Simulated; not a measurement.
**In3As: the effect of target pressure**

The system is In3As.

```
CELL_PARAMETERS angstrom
4.67168 0.00000 0.00000
0.00000 4.67168 0.00000
0.00000 0.00000 4.67168
ATOMIC_POSITIONS crystal
In 0.50000 0.50000 0.00000
In 0.50000 0.00000 0.50000
In 0.00000 0.50000 0.50000
As 0.00000 0.00000 0.00000
```

The cell comes from a database or a generator and needn't be the stable form of this composition.

Alike in all runs:

| Quantity | Value |
| --- | --- |
| Program | unnamed code |
| Task | relaxation of cell and atoms |
| Functional | PBEsol |
| Potentials or basis | built-in PAW |
| Cutoff | 420 eV (not typed: the program's choice for these potentials) |
| k mesh | 6 × 6 × 6 |
| Occupations | fermi-dirac, width 0.05 eV |
| Spin | no spin polarisation |

Each run relaxes the cell or the atoms first.

```tsv
target pressure	relaxed volume (Å³/atom)
0 GPa	24.15
2 GPa	23.26
5 GPa	22.19
10 GPa	20.91
20 GPa	?
30 GPa	18.05
```

Q: What does the run with target pressure 20 GPa give?

A: Relaxed volume 19.22 Å³/atom.

Worked out: In Murnaghan's law V^(-B') rises as a straight line in P. The other rows fit best with B' = 4.7, V0 = 24.16 Å³/atom and B0 = 48 GPa, which gives 19.18 Å³/atom at 20 GPa, against the run's 19.22.

Caveats: the plane-wave basis is chosen anew once the cell has moved, so the energies of steps on either side of that aren't comparable; the PAW data sets come from PBE, with cores solved anew for the run's functional, which leaves a small shift of forces and pressure; the volume moved by over 15 % (some runs).

Run times: 6 timed runs behind this (PBEsol cell relaxation; inputs of 4 atoms) needed 5.1 to 8.2 s of wall time each (median 7.2 s), on 2 threads of Intel Xeon 6975P-C (Granite Rapids). Launch command: `dft run input.yaml --threads 2 --pin off --max-ram 5632MiB --backend cpu --events-out ev --progress --plain --runs-dir out`. The hosts were shared, so the times are rough. The program was a development build.
